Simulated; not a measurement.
# MgSi (P4/mmm): single point with PBE

Aim: the single point of MgSi with PBE.

Program: an electronic-structure code. These are calculated values, not measurements. Logs are shortened: lines on timing, memory, paths and dates and some standing lists are left out, and cuts for length are marked.

## 1. The structure

The structure is tetragonal, space group P4/mmm (No. 123). The conventional cell has a = 2.908 Å, b = 2.908 Å, c = 4.103 Å, α = 90.00°, β = 90.00°, γ = 90.00°. Around Si (site symmetry 4/mmm) lie 8 Mg at 2.90 Å and 4 Si at 2.91 Å. Around Mg (site symmetry 4/mmm) lie 8 Si at 2.90 Å and 4 Mg at 2.91 Å.

The cell comes from a database or a generator and needn't be the stable form of this composition.

## 2. Single point, PBE

File input.yaml:

```yaml
crystal:
  lattice:
    - [2.908394, 0.0, 0.0]
    - [0.0, 2.908394, 0.0]
    - [0.0, 0.0, 4.103427]
  atoms:
    - { symbol: Si, position: [0.5, 0.5, 0.5] }
    - { symbol: Mg, position: [0.0, 0.0, 0.0] }
kpoints:
  mp_grid: { grid: [9, 9, 7] }
scf:
  occupations: { method: gaussian, width: 0.02 }
hamiltonian:
  xc: pbe
  pseudopotentials: { kind: all_electron, lapw: { basis_error: 0.001 } }
output:
  forces: true
  stress: true
  eigenvalues: true
```

Potentials or basis: all-electron LAPW, scalar-relativistic.

Started as:

```sh
$ dft run input.yaml --threads 1 --pin off --max-ram 3072MiB --backend cpu --events-out ev --progress --plain --runs-dir out
```

The program printed:

```text
Warning: RAYON_NUM_THREADS=1 ignored (pool sized by the plan → 1); use --threads N
LAPW: plane waves up to 6.038 Å⁻¹, error target 1.0e-3 eV per atom; small_component_spin mean_spin; Mg in spheres of 1.454 Å, 10 of its electrons in bands, Dirac shells []; Si in spheres of 1.451 Å, 12 of its electrons in bands, Dirac shells [] (how accurate: hamiltonian.pseudopotentials.lapw.basis_error, Limitations)
Engine: dft, aarch64-unknown-linux-gnu
Pseudopotentials: kind: all_electron
Pseudopotential: Si, LAPW, valence charge 12, lapw/all_electron/scalar/gaussian/Si, Koelling and Harmon's equation, gaussian nucleus
Pseudopotential: Mg, LAPW, valence charge 10, lapw/all_electron/scalar/gaussian/Mg, Koelling and Harmon's equation, gaussian nucleus
Functional definition: PBE
  parameter kappa = 0.804
  parameter beta = 0.06672455060314922
  exchange = pbe_x(kappa = kappa, mu = beta*pi^2/3)
  correlation = pbe_c(beta = beta)
Crystal: 2 atoms, lattice volume = 34.710 Å³
Basis set: ecut = 138.88140646042345 eV, 123 PW (Γ), exchange–correlation at level 2
Bands: 15, of which v1, the nominal top of the filled ones, is band 11 counted from 1 (10 counted from 0)
Symmetry: 16 space group operations
Space group: P4/mmm (ITA 123), of the structure as read, at distance tolerance 3.3e-5 Å
k-points: 60 of 567
Non-local potential: Si, projectors of the file, none
Non-local potential: Mg, projectors of the file, none
Initial density: superposition of atomic densities (chi_scale 0.1, normalization cell, long waves kept (reshape's long-wave potential 0.00 eV rms))
Initial wavefunctions: plane waves of lowest kinetic energy (no species holds an atomic orbital)
Functional: x = pbe(κ = 0.804, μ = 0.2195149727645171), c = pbe(β = 0.06672455060314922)
iter 1 solved again at ethr=1.57e-3 eV; its pass at ethr=1.00e-1 eV (dr2=3.46e-1 eV) is discarded
SCF iter   1: F=—  HF=-13343.549506 eV  |F-HF|=—  |Δ(HF+E_count)|=         —  Δρ=2.07e-2  dr2=3.46e-1  ethr=1.57e-3  ⟨swp⟩=2.1  Hψ=6389  notcnv=0
preconditioner: auto → none  [insulator: Δε(μ)=0.030 eV  Ē_g=9.096 eV  σ=0.020 eV  W_gap=0.70  n_scr=6 (ndim 8)  ℏωp=15.4 eV  f_vac=0.000  D(μ)=1.80/eV (n_scr^D=18)  ε∞_Penn≈3.9]
iter 2 solved again at ethr=1.12e-4 eV; its pass at ethr=1.57e-3 eV (dr2=2.47e-2 eV) is discarded
SCF iter   2: F=—  HF=-13343.436017 eV  |F-HF|=—  |Δ(HF+E_count)|=   1.13e-1  Δρ=7.04e-3  dr2=2.48e-2  ethr=1.12e-4  ⟨swp⟩=2.0  Hψ=4891  notcnv=0
SCF iter   3: F=—  HF=-13343.424261 eV  |F-HF|=—  |Δ(HF+E_count)|=   1.18e-2  Δρ=3.11e-3  dr2=5.53e-3  ethr=1.12e-4  ⟨swp⟩=3.0  Hψ=2941  notcnv=0
SCF iter   4: F=—  HF=-13343.422268 eV  |F-HF|=—  |Δ(HF+E_count)|=         —  Δρ=3.39e-4  dr2=3.16e-5  ethr=2.51e-5  ⟨swp⟩=2.0  Hψ=2792  notcnv=0
the basis was enlarged: its passes take 50.0 KiB over the memory plan, 1 of 1 planned eigensolver slots
SCF iter   5: F=—  HF=-13343.422271 eV  |F-HF|=—  |Δ(HF+E_count)|=   3.55e-6  Δρ=6.56e-5  dr2=2.02e-6  ethr=1.44e-7  ⟨swp⟩=2.5  Hψ=2625  notcnv=0
SCF iter   6: F=-13343.422271 eV  HF=-13343.422271 eV  |F-HF|=1.24e-8  |Δ(HF+E_count)|=   2.15e-8  Δρ=1.29e-5  dr2=5.43e-8  ethr=9.20e-9  ⟨swp⟩=2.0  Hψ=2569  notcnv=0
SCF 1 converged in 6 iterations: F = -13343.422271 eV  dr2 = 5.43e-8
SCF converged after 6 iterations
Free energy (F): -13343.422271 eV
Harris-Foulkes:  -13343.422271 eV  (|F-HF|=1.24e-8)
Internal energy: -13343.421928 eV  (E = F + TS)
E sigma→0 (E₀):  -13343.422100 eV
Entropy (-TS):   -0.000343 eV (-0.171 meV/atom)
Fermi energy:    8.782572 eV
--- Per-component energies (eV) ---
  E_band       = -1053.148547
  E_kinetic    = 13372.632467
  E_xc         = -1016.041433
  E_electrostatic = -25700.012962  (all electrons and nuclei)
  E_smearing   = -0.000343  (= −TS)
  E_closure    = 0.000000  (closes the sum)
  E_atoms      = -13336.746313  (free atoms, spherical and without spin; not in F)
  Σ components = -13343.422271   (vs F -13343.422271, Δ=0.00e0)
  Basis errors (estimates in eV, not in F): energy 2.2e-4 per atom: plane waves 1.8e-4 (9.3e-5 summed), levels above the bands 0.0e0, relativity 5.0e-9, radial functions 3.5e-5, core shells 4.0e-12; eigenvalues (radial functions only) 4.0e-6; not estimated: angular momenta, meshes, grids; target (lapw.basis_error) 1.0e-3; muffin-tin radii Mg 1.454 Å, Si 1.451 Å
--- Forces (eV/Å), atoms counted from 1 ---
  atom   1  Si    -0.00000000     0.00000000     0.00000000
  atom   2  Mg    -0.00000000     0.00000000     0.00000000
  max |Σ_I F_I| component: 9.86e-32 eV/Å
--- Stress (GPa, compression-positive) ---
        2.314530       0.000000       0.000000
        0.000000       2.314530       0.000000
        0.000000       0.000000      -4.691989
  P = ⅓ Tr σ = -0.0210 GPa (-0.210 kbar)
--- Band table (eV; the first three rows and the last of 60) ---
  k-point 0: bands = ["-125.5083", "-81.5669", "-81.5669", "-81.5295", "-67.2770", "-34.0198", "-34.0198", "-34.0186", "-2.3313", "6.0850", "7.9351", "13.2800", "13.2800", "14.3517", "17.2693"]
  k-point 1: bands = ["-125.5083", "-81.5669", "-81.5669", "-81.5295", "-67.2770", "-34.0198", "-34.0198", "-34.0188", "-2.1914", "4.6875", "9.6753", "13.3579", "13.3579", "14.5109", "17.4062"]
  k-point 2: bands = ["-125.5083", "-81.5669", "-81.5669", "-81.5295", "-67.2770", "-34.0197", "-34.0197", "-34.0192", "-1.8112", "3.0417", "12.3780", "13.5536", "13.5536", "14.9661", "17.7726"]
  k-point 59: bands = ["-125.5081", "-81.5685", "-81.5685", "-81.5293", "-67.2700", "-34.0604", "-34.0602", "-34.0100", "4.6007", "6.6681", "7.1379", "7.8194", "10.3558", "10.6271", "10.7597"]
```

Wall time 4.3 s (1 thread of Arm Neoverse V1, shared host); peak memory 0.23 GiB.

Results:

| Quantity | Value |
| --- | --- |
| Free energy | -13343.4223 eV |
| Pressure | 0.0 GPa |
| Band gap on the k mesh | none (metal or under the smearing width) |

Levels at points of the mesh, in eV from the Fermi level:
```csv
k point,band 7,band 8,band 9,band 10,band 11,band 12,band 13,band 14,band 15
"(0.00, 0.00, 0.00)",-42.80,-42.80,-11.11,-2.70,-0.85,4.50,4.50,5.57,8.49
```
